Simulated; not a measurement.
**[9]cycloparaphenylene (C₅₄H₃₆): a spread of methods and bases**

How do the results and run time of [9]cycloparaphenylene (C₅₄H₃₆) respond when the settings are drawn wide?

Computed with an electronic-structure code, Gaussian basis. Level: the settings change from run to run.

1 further run of the same task is left out (it didn't finish).

## 1. The molecule

The geometry comes from an earlier relaxation with PBE-D4/def2-SVP; it is a stationary point, not always the lowest conformer.

90 atoms, charge 0, spin multiplicity 1.

Atoms are counted from 1 here; the program's logs count them from 0.

Bond lengths: C1–C2 1.398 Å, C1–C6 1.416 Å, C1–H55 1.101 Å, C2–C3 1.417 Å, C2–H56 1.101 Å, C3–C4 1.415 Å, C3–C52 1.483 Å, C4–C5 1.397 Å, C4–H57 1.100 Å, C5–C6 1.415 Å, C5–H58 1.100 Å, C6–C7 1.482 Å, C7–C8 1.415 Å, C7–C12 1.416 Å, C8–C9 1.395 Å, C8–H59 1.100 Å, C9–C10 1.416 Å, C9–H60 1.099 Å and more. Angles: C2–C1–C6 121.2°, C2–C1–H55 119.1°, C6–C1–H55 119.6°, C1–C2–C3 121.2°, C1–C2–H56 119.0°, C3–C2–H56 119.7°, C2–C3–C4 116.7°, C2–C3–C52 122.5°, C4–C3–C52 119.4°, C3–C4–C5 121.3°, C3–C4–H57 119.6°, C5–C4–H57 118.5°, C4–C5–C6 121.2°, C4–C5–H58 118.7°, C6–C5–H58 119.5°, C1–C6–C5 116.8°, C1–C6–C7 122.6°, C5–C6–C7 119.0° and more.

Coordinates:

```
C     6.49108   -0.24409    1.31205
C     6.31129   -1.62731    1.21988
C     5.85718   -2.23068    0.02099
C     5.81199   -1.40602   -1.12835
C     5.99746   -0.02440   -1.03851
C     6.23277    0.60361    0.20717
C     5.89950    2.03896    0.36322
C     5.18881    2.44884    1.51559
C     4.43597    3.62382    1.52257
C     4.35595    4.45774    0.38128
C     5.23987    4.15512   -0.68480
C     5.98775    2.97340   -0.69697
C     3.20472    5.38158    0.23084
C     2.39547    5.75596    1.33148
C     1.07111    6.16398    1.15345
C     0.49143    6.24291   -0.13623
C     1.37910    6.11882   -1.23285
C     2.69549    5.68861   -1.05484
C    -0.97778    6.14586   -0.30840
C    -1.90341    6.43818    0.72409
C    -3.19904    5.91036    0.71097
C    -3.63865    5.06040   -0.33452
C    -2.78219    4.94679   -1.45565
C    -1.49165    5.47366   -1.44312
C    -4.75684    4.09849   -0.18429
C    -5.13808    3.63786    1.09957
C    -5.79123    2.41473    1.26781
C    -6.07819    1.57626    0.16273
C    -5.91288    2.14996   -1.12155
C    -5.27912    3.38324   -1.28984
C    -6.23234    0.10951    0.31483
C    -6.67732   -0.73762   -0.73068
C    -6.37320   -2.10321   -0.74060
C    -5.60899   -2.69587    0.29527
C    -5.35268   -1.88878    1.42946
C    -5.65472   -0.52792    1.43883
C    -4.85153   -3.95907    0.12755
C    -4.24739   -4.61625    1.22713
C    -3.14364   -5.45374    1.05392
C    -2.59727   -5.69960   -0.22967
C    -3.36239   -5.24931   -1.33343
C    -4.45254   -4.39278   -1.16019
C    -1.18185   -6.12025   -0.37502
C    -0.43315   -6.67284    0.69434
C     0.96409   -6.61459    0.71087
C     1.68533   -6.01176   -0.34806
C     0.94736   -5.66295   -1.50339
C    -0.44718   -5.71310   -1.51468
C     3.05448   -5.46797   -0.18860
C     3.43274   -4.91481    1.05735
C     4.46240   -3.97525    1.14885
C     5.16937   -3.54439    0.00096
C     4.93585   -4.26328   -1.19748
C     3.90179   -5.19925   -1.29129
H     6.77470    0.19638    2.28037
H     6.46112   -2.24523    2.11841
H     5.48453   -1.82958   -2.08920
H     5.81003    0.59357   -1.92936
H     5.10673    1.76399    2.37248
H     3.78955    3.82047    2.38952
H     5.29419    4.82379   -1.55703
H     6.60502    2.73926   -1.57810
H     2.77401    5.63337    2.35708
H     0.44222    6.31013    2.04431
H     1.00749    6.26901   -2.25741
H     3.30241    5.47872   -1.94785
H    -1.58509    7.03969    1.58922
H    -3.86119    6.11166    1.56682
H    -3.07694    4.31455   -2.30505
H    -0.82464    5.23417   -2.28324
H    -4.81277    4.18735    1.99548
H    -5.99421    2.06172    2.28984
H    -6.17657    1.56817   -2.01732
H    -5.10137    3.74945   -2.31193
H    -7.21732   -0.30945   -1.58888
H    -6.68346   -2.70883   -1.60578
H    -4.77847   -2.29922    2.27200
H    -5.30565    0.07582    2.28836
H    -4.58558   -4.39461    2.25030
H    -2.62827   -5.83168    1.94914
H    -3.04300   -5.49254   -2.35764
H    -4.92797   -3.96044   -2.05325
H    -0.95466   -7.09657    1.56573
H     1.50529   -6.98744    1.59423
H     1.46631   -5.20695   -2.35940
H    -0.97417   -5.29505   -2.38396
H     2.81536   -5.11132    1.94664
H     4.62101   -3.46324    2.10933
H     5.53199   -4.03602   -2.09448
H     3.70427   -5.68473   -2.25947
```

## 2. PBE0/cc-pVDZ

Set apart from the defaults: density fitting with def2-universal-jkfit, finite nuclei, a point charge of -1.00 e beside it, relativity set to none.

Input file in.yaml:

```yaml
crystal:
  periodic: [false, false, false]
  atoms:
    - {symbol: C, position_ang: [6.491084, -0.244086, 1.312047]}
    - {symbol: C, position_ang: [6.311292, -1.627311, 1.219876]}
    - {symbol: C, position_ang: [5.857178, -2.230677, 0.020994]}
    - {symbol: C, position_ang: [5.811987, -1.406022, -1.128352]}
    - {symbol: C, position_ang: [5.997460, -0.024404, -1.038511]}
    - {symbol: C, position_ang: [6.232767, 0.603609, 0.207168]}
    - {symbol: C, position_ang: [5.899504, 2.038962, 0.363218]}
    - {symbol: C, position_ang: [5.188805, 2.448844, 1.515593]}
    - {symbol: C, position_ang: [4.435970, 3.623824, 1.522567]}
    - {symbol: C, position_ang: [4.355949, 4.457741, 0.381285]}
    - {symbol: C, position_ang: [5.239875, 4.155117, -0.684797]}
    - {symbol: C, position_ang: [5.987746, 2.973398, -0.696974]}
    - {symbol: C, position_ang: [3.204722, 5.381579, 0.230844]}
    - {symbol: C, position_ang: [2.395469, 5.755958, 1.331480]}
    - {symbol: C, position_ang: [1.071112, 6.163977, 1.153453]}
    - {symbol: C, position_ang: [0.491427, 6.242914, -0.136230]}
    - {symbol: C, position_ang: [1.379100, 6.118816, -1.232853]}
    - {symbol: C, position_ang: [2.695489, 5.688611, -1.054842]}
    - {symbol: C, position_ang: [-0.977778, 6.145862, -0.308401]}
    - {symbol: C, position_ang: [-1.903410, 6.438177, 0.724092]}
    - {symbol: C, position_ang: [-3.199045, 5.910361, 0.710973]}
    - {symbol: C, position_ang: [-3.638649, 5.060403, -0.334518]}
    - {symbol: C, position_ang: [-2.782185, 4.946791, -1.455648]}
    - {symbol: C, position_ang: [-1.491647, 5.473663, -1.443116]}
    - {symbol: C, position_ang: [-4.756839, 4.098493, -0.184291]}
    - {symbol: C, position_ang: [-5.138079, 3.637855, 1.099574]}
    - {symbol: C, position_ang: [-5.791226, 2.414727, 1.267809]}
    - {symbol: C, position_ang: [-6.078193, 1.576256, 0.162727]}
    - {symbol: C, position_ang: [-5.912884, 2.149961, -1.121551]}
    - {symbol: C, position_ang: [-5.279122, 3.383239, -1.289840]}
    - {symbol: C, position_ang: [-6.232339, 0.109505, 0.314832]}
    - {symbol: C, position_ang: [-6.677318, -0.737615, -0.730683]}
    - {symbol: C, position_ang: [-6.373201, -2.103209, -0.740601]}
    - {symbol: C, position_ang: [-5.608991, -2.695866, 0.295270]}
    - {symbol: C, position_ang: [-5.352677, -1.888779, 1.429456]}
    - {symbol: C, position_ang: [-5.654716, -0.527923, 1.438828]}
    - {symbol: C, position_ang: [-4.851530, -3.959075, 0.127550]}
    - {symbol: C, position_ang: [-4.247390, -4.616250, 1.227130]}
    - {symbol: C, position_ang: [-3.143635, -5.453738, 1.053919]}
    - {symbol: C, position_ang: [-2.597268, -5.699595, -0.229669]}
    - {symbol: C, position_ang: [-3.362390, -5.249312, -1.333427]}
    - {symbol: C, position_ang: [-4.452536, -4.392778, -1.160186]}
    - {symbol: C, position_ang: [-1.181845, -6.120246, -0.375018]}
    - {symbol: C, position_ang: [-0.433145, -6.672841, 0.694339]}
    - {symbol: C, position_ang: [0.964087, -6.614588, 0.710871]}
    - {symbol: C, position_ang: [1.685334, -6.011757, -0.348059]}
    - {symbol: C, position_ang: [0.947356, -5.662953, -1.503394]}
    - {symbol: C, position_ang: [-0.447182, -5.713103, -1.514684]}
    - {symbol: C, position_ang: [3.054475, -5.467970, -0.188604]}
    - {symbol: C, position_ang: [3.432739, -4.914806, 1.057352]}
    - {symbol: C, position_ang: [4.462399, -3.975248, 1.148847]}
    - {symbol: C, position_ang: [5.169371, -3.544389, 0.000962]}
    - {symbol: C, position_ang: [4.935849, -4.263275, -1.197475]}
    - {symbol: C, position_ang: [3.901793, -5.199254, -1.291285]}
    - {symbol: H, position_ang: [6.774695, 0.196382, 2.280375]}
    - {symbol: H, position_ang: [6.461115, -2.245229, 2.118413]}
    - {symbol: H, position_ang: [5.484531, -1.829584, -2.089195]}
    - {symbol: H, position_ang: [5.810027, 0.593570, -1.929357]}
    - {symbol: H, position_ang: [5.106734, 1.763992, 2.372478]}
    - {symbol: H, position_ang: [3.789554, 3.820467, 2.389525]}
    - {symbol: H, position_ang: [5.294191, 4.823792, -1.557025]}
    - {symbol: H, position_ang: [6.605024, 2.739264, -1.578100]}
    - {symbol: H, position_ang: [2.774010, 5.633369, 2.357084]}
    - {symbol: H, position_ang: [0.442217, 6.310133, 2.044313]}
    - {symbol: H, position_ang: [1.007494, 6.269014, -2.257410]}
    - {symbol: H, position_ang: [3.302411, 5.478720, -1.947847]}
    - {symbol: H, position_ang: [-1.585091, 7.039692, 1.589219]}
    - {symbol: H, position_ang: [-3.861195, 6.111660, 1.566821]}
    - {symbol: H, position_ang: [-3.076935, 4.314551, -2.305048]}
    - {symbol: H, position_ang: [-0.824642, 5.234168, -2.283245]}
    - {symbol: H, position_ang: [-4.812772, 4.187352, 1.995482]}
    - {symbol: H, position_ang: [-5.994214, 2.061721, 2.289844]}
    - {symbol: H, position_ang: [-6.176573, 1.568165, -2.017322]}
    - {symbol: H, position_ang: [-5.101372, 3.749450, -2.311929]}
    - {symbol: H, position_ang: [-7.217325, -0.309453, -1.588876]}
    - {symbol: H, position_ang: [-6.683462, -2.708828, -1.605781]}
    - {symbol: H, position_ang: [-4.778470, -2.299222, 2.271999]}
    - {symbol: H, position_ang: [-5.305654, 0.075820, 2.288359]}
    - {symbol: H, position_ang: [-4.585578, -4.394605, 2.250297]}
    - {symbol: H, position_ang: [-2.628268, -5.831684, 1.949137]}
    - {symbol: H, position_ang: [-3.042996, -5.492536, -2.357637]}
    - {symbol: H, position_ang: [-4.927967, -3.960440, -2.053247]}
    - {symbol: H, position_ang: [-0.954661, -7.096573, 1.565725]}
    - {symbol: H, position_ang: [1.505288, -6.987441, 1.594234]}
    - {symbol: H, position_ang: [1.466310, -5.206946, -2.359402]}
    - {symbol: H, position_ang: [-0.974171, -5.295047, -2.383961]}
    - {symbol: H, position_ang: [2.815356, -5.111322, 1.946637]}
    - {symbol: H, position_ang: [4.621013, -3.463240, 2.109332]}
    - {symbol: H, position_ang: [5.531990, -4.036018, -2.094476]}
    - {symbol: H, position_ang: [3.704267, -5.684733, -2.259471]}
basis:
  gaussian: {orbitals: cc-pVDZ, fitting: {mean_field: def2-universal-jkfit}, nuclear_model: gaussian, point_charges: [{charge: -1.00, position_ang: [10.924, -0.943, -0.906]}]}
hamiltonian: {xc: {name: PBE0}, pseudopotentials: {relativity: none}}
scf: {omitted_lower_state_checks: [starts]}
output: {forces: true}
```

Launch:

```
dft run in.yaml --threads 4 --pin off --events-out ev --progress --plain --max-ram 46080MiB --backend cuda --devices 0, --max-vram 37GiB
```

The program printed, shortened:

```text
Functional definition: PBE0
  name "PBE0"
  cite "Adamo & Barone, J. Chem. Phys. 110, 6158 (1999) doi:10.1063/1.478522"
  cite "Perdew, Burke & Ernzerhof, Phys. Rev. Lett. 77, 3865 (1996) doi:10.1103/PhysRevLett.77.3865"
  parent pbe
[...]
4698 factors; integrals over basis functions are off by at most 2.0e-1 eV
[...]
mean field -56521.02330430 eV, -2077.1092951075 hartree, gradient 2.3e-5 eV, S^2 0.000000; 0 other end points of the search recorded, 0 dependent functions left out
[...]
reference -56521.02338931 eV, -2077.1092982314 hartree; 180, 180 occupied and 756, 756 virtual orbitals, 4698 factors
Total energy: -56521.02338931 eV, -2077.1092982314 hartree
Atom 0 at     6.491084    -0.244086     1.312047 Å, force    -0.129651    -0.039914    -0.162756 eV/Å
Atom 1 at     6.311292    -1.627311     1.219876 Å, force    -0.116574     0.099016    -0.145890 eV/Å
Atom 2 at     5.857178    -2.230677     0.020994 Å, force     0.132009     0.477396    -0.000233 eV/Å
Atom 3 at     5.811987    -1.406022    -1.128352 Å, force    -0.075600     0.015676     0.230663 eV/Å
Atom 4 at     5.997460    -0.024404    -1.038511 Å, force    -0.077053    -0.015049     0.238695 eV/Å
Atom 5 at     6.232767     0.603609     0.207168 Å, force    -0.011175    -0.506781    -0.064054 eV/Å
Atom 6 at     5.899504     2.038962     0.363218 Å, force    -0.228049     0.218545     0.005799 eV/Å
[...]
Atom 74 at    -7.217325    -0.309453    -1.588876 Å, force     0.149528    -0.120765     0.228586 eV/Å
Atom 75 at    -6.683462    -2.708828    -1.605781 Å, force     0.087736     0.170860     0.232790 eV/Å
Atom 76 at    -4.778470    -2.299222     2.271999 Å, force    -0.149175     0.122651    -0.238100 eV/Å
Atom 77 at    -5.305654     0.075820     2.288359 Å, force    -0.082095    -0.172946    -0.238272 eV/Å
Atom 78 at    -4.585578    -4.394605     2.250297 Å, force     0.099799    -0.062354    -0.275486 eV/Å
Atom 79 at    -2.628268    -5.831684     1.949137 Å, force    -0.141291     0.120501    -0.253237 eV/Å
Atom 80 at    -3.042996    -5.492536    -2.357637 Å, force    -0.091629     0.073880     0.287491 eV/Å
Atom 81 at    -4.927967    -3.960440    -2.053247 Å, force     0.147853    -0.110988     0.243677 eV/Å
Atom 82 at    -0.954661    -7.096573     1.565725 Å, force     0.146778     0.116301    -0.223130 eV/Å
Atom 83 at     1.505288    -6.987441     1.594234 Å, force    -0.148395     0.105641    -0.246716 eV/Å
Atom 84 at     1.466310    -5.206946    -2.359402 Å, force    -0.140542    -0.121373     0.247409 eV/Å
Atom 85 at    -0.974171    -5.295047    -2.383961 Å, force     0.154925    -0.100191     0.237512 eV/Å
Atom 86 at     2.815356    -5.111322     1.946637 Å, force     0.160943     0.066704    -0.235669 eV/Å
Atom 87 at     4.621013    -3.463240     2.109332 Å, force    -0.031658    -0.139103    -0.282078 eV/Å
Atom 88 at     5.531990    -4.036018    -2.094476 Å, force    -0.146929    -0.062124     0.276385 eV/Å
Atom 89 at     3.704267    -5.684733    -2.259471 Å, force     0.059502     0.135186     0.248002 eV/Å
Dipole moment:     1.156153    -0.095799    -0.082446 e Å
Checks for a lower state left out: starts
```

Wall time 23 s (1 × H100 (card shared with other runs) with 4 threads of AMD EPYC 7R13, shared host); peak host memory 2.9 GiB.

Largest force 0.511 eV/Å, dipole 5.59 D.

## 3. SVWN5/6-31G

This run has atoms shaken by 0.03 Å, density fitting with def2-universal-jkfit, a grid of angular degree 47.

Input file in.yaml:

```yaml
crystal:
  periodic: [false, false, false]
  atoms:
    - {symbol: C, position_ang: [6.537620, -0.223734, 1.331150]}
    - {symbol: C, position_ang: [6.285289, -1.668273, 1.183743]}
    - {symbol: C, position_ang: [5.826727, -2.247552, 0.051355]}
    - {symbol: C, position_ang: [5.777594, -1.429872, -1.178587]}
    - {symbol: C, position_ang: [6.006644, -0.027562, -1.038096]}
    - {symbol: C, position_ang: [6.204807, 0.590752, 0.228753]}
    - {symbol: C, position_ang: [5.885295, 2.002911, 0.357420]}
    - {symbol: C, position_ang: [5.164113, 2.413968, 1.531710]}
    - {symbol: C, position_ang: [4.466672, 3.648584, 1.518322]}
    - {symbol: C, position_ang: [4.279683, 4.409341, 0.408671]}
    - {symbol: C, position_ang: [5.265966, 4.133573, -0.703415]}
    - {symbol: C, position_ang: [5.950071, 2.965346, -0.743105]}
    - {symbol: C, position_ang: [3.197078, 5.445582, 0.230011]}
    - {symbol: C, position_ang: [2.468440, 5.735155, 1.330620]}
    - {symbol: C, position_ang: [1.080379, 6.153209, 1.130608]}
    - {symbol: C, position_ang: [0.459889, 6.276167, -0.154835]}
    - {symbol: C, position_ang: [1.408332, 6.194539, -1.174877]}
    - {symbol: C, position_ang: [2.719087, 5.737994, -0.985656]}
    - {symbol: C, position_ang: [-0.964913, 6.167037, -0.287943]}
    - {symbol: C, position_ang: [-1.880861, 6.435254, 0.669615]}
    - {symbol: C, position_ang: [-3.177901, 5.883962, 0.758504]}
    - {symbol: C, position_ang: [-3.610586, 5.028402, -0.351397]}
    - {symbol: C, position_ang: [-2.808690, 4.950881, -1.458666]}
    - {symbol: C, position_ang: [-1.522842, 5.504605, -1.438126]}
    - {symbol: C, position_ang: [-4.733108, 4.149796, -0.153075]}
    - {symbol: C, position_ang: [-5.174446, 3.612041, 1.106790]}
    - {symbol: C, position_ang: [-5.801246, 2.449973, 1.344785]}
    - {symbol: C, position_ang: [-6.084457, 1.553753, 0.163697]}
    - {symbol: C, position_ang: [-5.887183, 2.128116, -1.138152]}
    - {symbol: C, position_ang: [-5.278755, 3.367029, -1.274886]}
    - {symbol: C, position_ang: [-6.214353, 0.129674, 0.331559]}
    - {symbol: C, position_ang: [-6.680600, -0.688567, -0.641580]}
    - {symbol: C, position_ang: [-6.459330, -2.121143, -0.775742]}
    - {symbol: C, position_ang: [-5.579154, -2.693820, 0.339087]}
    - {symbol: C, position_ang: [-5.377674, -1.847928, 1.459900]}
    - {symbol: C, position_ang: [-5.620470, -0.501289, 1.435790]}
    - {symbol: C, position_ang: [-4.875526, -3.995246, 0.086625]}
    - {symbol: C, position_ang: [-4.258983, -4.626420, 1.173449]}
    - {symbol: C, position_ang: [-3.148650, -5.446582, 1.019553]}
    - {symbol: C, position_ang: [-2.597314, -5.693594, -0.238195]}
    - {symbol: C, position_ang: [-3.345370, -5.222235, -1.361220]}
    - {symbol: C, position_ang: [-4.425480, -4.403953, -1.156442]}
    - {symbol: C, position_ang: [-1.160940, -6.131380, -0.368380]}
    - {symbol: C, position_ang: [-0.440184, -6.623872, 0.705651]}
    - {symbol: C, position_ang: [0.893921, -6.597971, 0.676371]}
    - {symbol: C, position_ang: [1.652918, -5.955543, -0.347919]}
    - {symbol: C, position_ang: [0.966523, -5.674104, -1.500845]}
    - {symbol: C, position_ang: [-0.413436, -5.725393, -1.466252]}
    - {symbol: C, position_ang: [3.090723, -5.479407, -0.187478]}
    - {symbol: C, position_ang: [3.463665, -4.890999, 1.038592]}
    - {symbol: C, position_ang: [4.462936, -3.963896, 1.099823]}
    - {symbol: C, position_ang: [5.182484, -3.570147, 0.026639]}
    - {symbol: C, position_ang: [4.899427, -4.286026, -1.227465]}
    - {symbol: C, position_ang: [3.924321, -5.250598, -1.266051]}
    - {symbol: H, position_ang: [6.788616, 0.140839, 2.294339]}
    - {symbol: H, position_ang: [6.418225, -2.265663, 2.060322]}
    - {symbol: H, position_ang: [5.466949, -1.877292, -2.112730]}
    - {symbol: H, position_ang: [5.807552, 0.632792, -1.949776]}
    - {symbol: H, position_ang: [5.107154, 1.719065, 2.397475]}
    - {symbol: H, position_ang: [3.803135, 3.850907, 2.387109]}
    - {symbol: H, position_ang: [5.263199, 4.804408, -1.553623]}
    - {symbol: H, position_ang: [6.624547, 2.749155, -1.576196]}
    - {symbol: H, position_ang: [2.733435, 5.616558, 2.382773]}
    - {symbol: H, position_ang: [0.468784, 6.308594, 2.090362]}
    - {symbol: H, position_ang: [0.949637, 6.274241, -2.266491]}
    - {symbol: H, position_ang: [3.327777, 5.525665, -1.972545]}
    - {symbol: H, position_ang: [-1.619346, 7.041933, 1.553649]}
    - {symbol: H, position_ang: [-3.884597, 6.133886, 1.565376]}
    - {symbol: H, position_ang: [-3.065906, 4.314051, -2.319650]}
    - {symbol: H, position_ang: [-0.841332, 5.179708, -2.297271]}
    - {symbol: H, position_ang: [-4.801201, 4.177792, 1.976137]}
    - {symbol: H, position_ang: [-5.980174, 2.070112, 2.268240]}
    - {symbol: H, position_ang: [-6.217937, 1.576921, -2.034419]}
    - {symbol: H, position_ang: [-5.095893, 3.755348, -2.306571]}
    - {symbol: H, position_ang: [-7.219921, -0.373263, -1.548615]}
    - {symbol: H, position_ang: [-6.690135, -2.706328, -1.574524]}
    - {symbol: H, position_ang: [-4.780028, -2.289687, 2.213066]}
    - {symbol: H, position_ang: [-5.323231, 0.046584, 2.321344]}
    - {symbol: H, position_ang: [-4.615212, -4.360544, 2.227572]}
    - {symbol: H, position_ang: [-2.601350, -5.855466, 1.952851]}
    - {symbol: H, position_ang: [-3.004717, -5.483707, -2.378907]}
    - {symbol: H, position_ang: [-4.923102, -3.975969, -2.078688]}
    - {symbol: H, position_ang: [-0.964571, -7.132096, 1.566195]}
    - {symbol: H, position_ang: [1.556185, -6.966013, 1.585906]}
    - {symbol: H, position_ang: [1.478367, -5.210118, -2.352107]}
    - {symbol: H, position_ang: [-0.977933, -5.332788, -2.358287]}
    - {symbol: H, position_ang: [2.768228, -5.119150, 1.937708]}
    - {symbol: H, position_ang: [4.597832, -3.494554, 2.158299]}
    - {symbol: H, position_ang: [5.483366, -4.112378, -2.101998]}
    - {symbol: H, position_ang: [3.668461, -5.686493, -2.177240]}
basis:
  gaussian: {orbitals: 6-31G, fitting: {mean_field: def2-universal-jkfit}, final_grid: {core_spheres: 20, valence_spheres: 16, degree: 47}}
hamiltonian: {xc: {name: SVWN5}}
scf: {omitted_lower_state_checks: [starts]}
output: {forces: true}
```

The command is unchanged.

The program printed, shortened:

```text
Functional definition: SVWN5
  name "SVWN5"
  cite "Dirac, Proc. Camb. Phil. Soc. 26, 376 (1930) doi:10.1017/S0305004100016108"
  cite "Slater, Phys. Rev. 81, 385 (1951) doi:10.1103/PhysRev.81.385"
  cite "Vosko, Wilk & Nusair, Can. J. Phys. 58, 1200 (1980) doi:10.1139/p80-159"
[...]
4698 factors; integrals over basis functions are off by at most 4.7e-2 eV
[...]
mean field -56050.49706626 eV, -2059.8177747935 hartree, gradient 5.6e-5 eV, S^2 0.000000; 0 other end points of the search recorded, 0 dependent functions left out
[...]
reference -56050.49715952 eV, -2059.8177782209 hartree; 180, 180 occupied and 378, 378 virtual orbitals, 4698 factors
Total energy: -56050.49715952 eV, -2059.8177782209 hartree
Atom 0 at     6.537620    -0.223734     1.331150 Å, force    -1.578400    -3.089606    -2.368449 eV/Å
[...]
Atom 81 at    -4.923102    -3.975969    -2.078688 Å, force     0.421034    -0.239213     0.784598 eV/Å
Atom 82 at    -0.964571    -7.132096     1.566195 Å, force     0.358683     0.595726    -0.634934 eV/Å
Atom 83 at     1.556185    -6.966013     1.585906 Å, force    -1.458886     0.509683    -1.509055 eV/Å
Atom 84 at     1.478367    -5.210118    -2.352107 Å, force    -0.029374    -0.054208    -0.081405 eV/Å
Atom 85 at    -0.977933    -5.332788    -2.358287 Å, force     0.473847    -0.231430     0.653025 eV/Å
Atom 86 at     2.768228    -5.119150     1.937708 Å, force     1.158222     0.524364    -1.171781 eV/Å
Atom 87 at     4.597832    -3.494554     2.158299 Å, force     0.018206    -0.339278    -1.813759 eV/Å
Atom 88 at     5.483366    -4.112378    -2.101998 Å, force     0.663211     0.432974    -0.870027 eV/Å
Atom 89 at     3.668461    -5.686493    -2.177240 Å, force    -0.321098    -1.029269    -1.997343 eV/Å
Dipole moment:    -0.031188    -0.098205    -0.023559 e Å
Checks for a lower state left out: starts
```

Wall time 18 s (1 × H100 (card shared with other runs) with 4 threads of AMD EPYC 7R13, shared host); peak host memory 1.4 GiB.

Largest force 8.531 eV/Å, dipole 0.51 D.

[end of part 1 of 2]
